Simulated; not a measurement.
# CH6AlBSi: inputs that go wrong

Aim: try 3 inputs for CH6AlBSi as typed, read how each ends, and find what has to change.

Method: the settings change from run to run; program: unnamed code, Gaussian basis.

**1. The molecule**

The geometry comes from an earlier relaxation with PBE0-D4 in a triple-zeta def2 set; it is a stationary point, not always the lowest conformer.

10 atoms, charge 0, spin multiplicity 1.

Atoms are counted from 1 here; the program's logs count them from 0.

Bond lengths: C1–Si2 1.907 Å, C1–H5 1.092 Å, C1–H6 1.094 Å, C1–H7 1.103 Å, Si2–B3 1.857 Å, Si2–Al4 2.607 Å, Si2–H8 1.493 Å, B3–Al4 1.977 Å, B3–H9 1.188 Å, Al4–H10 1.588 Å. Angles: Si2–C1–H5 110.9°, Si2–C1–H6 108.5°, Si2–C1–H7 117.9°, H5–C1–H6 108.4°, H5–C1–H7 106.5°, H6–C1–H7 104.3°, C1–Si2–B3 118.6°, C1–Si2–Al4 74.4°, C1–Si2–H8 106.6°, B3–Si2–Al4 49.1°, B3–Si2–H8 134.6°, Al4–Si2–H8 163.8°, Si2–B3–Al4 85.6°, Si2–B3–H9 133.1°, Al4–B3–H9 132.9°, Si2–Al4–B3 45.2°, Si2–Al4–H10 134.1°, B3–Al4–H10 177.9°.

**2. Input 1**

in.yaml reads:

```yaml
crystal:
  periodic: [false, false, false]
  atoms:
    - {symbol: C, position_ang: [-0.968954, 0.478946, -0.764205]}
    - {symbol: Si, position_ang: [-0.510612, -0.856532, 0.516930]}
    - {symbol: B, position_ang: [0.991597, -0.593313, 1.576266]}
    - {symbol: Al, position_ang: [1.692604, 0.459405, 0.057077]}
    - {symbol: H, position_ang: [-1.256064, 0.024781, -1.715035]}
    - {symbol: H, position_ang: [-1.822068, 1.046973, -0.382322]}
    - {symbol: H, position_ang: [-0.213833, 1.247359, -1.000099]}
    - {symbol: H, position_ang: [-1.608631, -1.867201, 0.489177]}
    - {symbol: H, position_ang: [1.516491, -1.247970, 2.417739]}
    - {symbol: H, position_ang: [2.262372, 1.256352, -1.192628]}
basis:
  gaussian: {orbitals: def2-TZVP, nuclear_model: gaussian}
hamiltonian: {xc: {name: TPSS}}
scf: {lower_state_search: light}
```

Run with:

```
dft run in.yaml --threads 2 --pin off --events-out ev --progress --plain --max-ram 4352MiB
```

The log of the run:

```text
Error: YAML parse error: error: line 16 column 19: hamiltonian.xc: no functional is named "TPSS"; the names, which are not case-sensitive, are SVWN5, SPW92, PBE, PBE0, PBEsol, revPBE, revPBE0, RPBE, rPW86-PBE, HSE06, wPBEh, LC-wPBE, HISS, HF, BLYP, B3LYP, B3LYP5, BHLYP, CAM-B3LYP, r2SCAN, r2SCANh, r2SCAN0, r2SCAN50, B97, wB97, wB97X, wB97X-V, B97M-V, wB97M-V, B2PLYP, B2GP-PLYP, PBE0-DH, PBE-QIDH
  --> <input>:16:19
   |
14 | basis:
15 |   gaussian: {orbitals: def2-TZVP, nuclear_model: gaussian}
16 | hamiltonian: {xc: {name: TPSS}}
   |                   ^ hamiltonian.xc: no functional is named "TPSS"; the names, which are not case-sensitive, are SVWN5, SPW92, PBE, PBE0, PBEsol, revPBE, revPBE0, RPBE, rPW86-PBE, HSE06, wPBEh, LC-wPBE, HISS, HF, BLYP, B3LYP, B3LYP5, BHLYP, CAM-B3LYP, r2SCAN, r2SCANh, r2SCAN0, r2SCAN50, B97, wB97, wB97X, wB97X-V, B97M-V, wB97M-V, B2PLYP, B2GP-PLYP, PBE0-DH, PBE-QIDH
17 | scf: {lower_state_search: light}
   |
```

Wall time 0.05 s (2 threads of Arm Neoverse V1, shared host).

**Diagnosis.** Refused before any calculation. The method's name isn't one that the program takes here. To mend it, name a functional that the program knows.

**3. Input 2**

in.yaml reads:

```yaml
crystal:
  periodic: [false, false, false]
  atoms:
    - {symbol: C, position_ang: [-2.131699, 1.053680, -1.681252]}
    - {symbol: Si, position_ang: [-1.123346, -1.884371, 1.137246]}
    - {symbol: B, position_ang: [2.181513, -1.305288, 3.467784]}
    - {symbol: Al, position_ang: [3.723728, 1.010692, 0.125569]}
    - {symbol: H, position_ang: [-2.763340, 0.054518, -3.773077]}
    - {symbol: H, position_ang: [-4.008550, 2.303340, -0.841109]}
    - {symbol: H, position_ang: [-0.470432, 2.744191, -2.200218]}
    - {symbol: H, position_ang: [-3.538988, -4.107842, 1.076189]}
    - {symbol: H, position_ang: [3.336280, -2.745534, 5.319027]}
    - {symbol: H, position_ang: [4.977217, 2.763974, -2.623782]}
basis:
  gaussian: {orbitals: aug-pcseg-2}
hamiltonian: {xc: {name: BLYP}}
```

Launched as before.

The log of the run:

```text
Functional definition: BLYP
  name "BLYP"
  cite "Becke, Phys. Rev. A 38, 3098 (1988) doi:10.1103/PhysRevA.38.3098"
  cite "Lee, Yang & Parr, Phys. Rev. B 37, 785 (1988) doi:10.1103/PhysRevB.37.785"
  parameter beta = 0.0042
  parameter a = 0.04918
  parameter b = 0.132
  parameter c = 0.2533
  parameter d = 0.349
  exchange = b88_x(beta = beta)
  correlation = lyp_c(a = a, b = b, c = c, d = d)
1412 factors; their error is unknown
mean field evaluation 1: about -16233.2658 eV, gradient 5.0e1 eV
mean field evaluation 2: about -15798.8242 eV, gradient 1.9e2 eV
mean field evaluation 4: about -15899.0001 eV, gradient 1.8e2 eV
mean field evaluation 8: about -16254.2454 eV, gradient 1.8e0 eV
mean field evaluation 16: about -16254.2631 eV, gradient 2.0e-5 eV
mean field evaluation 32: about -16247.6240 eV, gradient 1.9e1 eV
mean field evaluation 64: about -16252.0149 eV, gradient 1.7e1 eV
mean field evaluation 96: about -16252.3414 eV, gradient 1.0e1 eV
mean field evaluation 128: about -16254.1120 eV, gradient 3.0e-1 eV
mean field evaluation 160: about -16254.2110 eV, gradient 5.3e-2 eV
mean field -16254.26307343 eV, -597.3331504132 hartree, gradient 7.9e-6 eV, S^2 0.000000; 8 other end points of the search recorded, 0 dependent functions left out
reference -16254.26384506 eV, -597.3331787703 hartree; 22, 22 occupied and 308, 308 virtual orbitals, 1412 factors
Total energy: -16254.26384506 eV, -597.3331787703 hartree
```

Wall time 63 s (2 threads of Arm Neoverse V1, shared host); peak memory 1 GiB.

Diagnosis: It ended without an error, which proves nothing about the input. The geometry is stretched to more than twice its size. The shortest distance is 2.40 Å (C1–H5), against 1.09 Å in the relaxed molecule. Its energy is no property of the relaxed molecule. Cure: use the relaxed coordinates.

**4. Input 3**

in.yaml reads:

```yaml
crystal:
  periodic: [false, false, false]
  atoms:
    - {symbol: C, position_ang: [-0.996726, 0.504592, -0.777649]}
    - {symbol: Si, position_ang: [-0.467210, -0.875457, 0.547801]}
    - {symbol: B, position_ang: [0.940918, -0.618022, 1.567569]}
    - {symbol: Al, position_ang: [1.737503, 0.444058, 0.048615]}
    - {symbol: H, position_ang: [-1.301231, 0.039025, -1.684088]}
    - {symbol: H, position_ang: [-1.812496, 1.026999, -0.401740]}
    - {symbol: H, position_ang: [-0.225521, 1.250498, -1.033254]}
    - {symbol: H, position_ang: [-1.596424, -1.832044, 0.478864]}
    - {symbol: H, position_ang: [1.526898, -1.229145, 2.453462]}
    - {symbol: H, position_ang: [2.214055, 1.235236, -1.193774]}
basis:
  gaussian: {orbitals: LANL2DZ, fitting: {mean_field: def2-universal-jkfit}, final_grid: {core_spheres: 20, valence_spheres: 16, degree: 47}}
magnetization: {spin_polarized: true, initial_magnetization: 2}
hamiltonian: {xc: {name: SPW92}}
output: {forces: true}
```

Launched as before.

The log of the run:

```text
Error: <dir> can't be read: No such file or directory (os error 2)
```

Run time: 0.05 s. Hardware: 2 threads of Arm Neoverse V1, shared host.

Diagnosis: The run ended at the input check. Its message: «<dir> can't be read: No such file or directory (os error 2)» The basis set isn't in the library under that name. What to do: choose a basis that the program's library holds for every element. Its coordinates are also moved off the relaxed structure.

**5. How the tries ended**

```csv
input,level,ended,cause,time
1,TPSS/def2-TZVP,refused,the method's name isn't one that the program takes here,0.05 s
2,BLYP/aug-pcseg-2,converged,the geometry is stretched to more than twice its size,63 s
3,SPW92/LANL2DZ,refused,the basis set isn't in the library under that name,0.05 s
```

2 refused, 1 converged. A refusal costs next to no computing time. The dangerous case is the input that converges on a wrong geometry, charge, spin, basis or grid: often only a look at the input shows it.
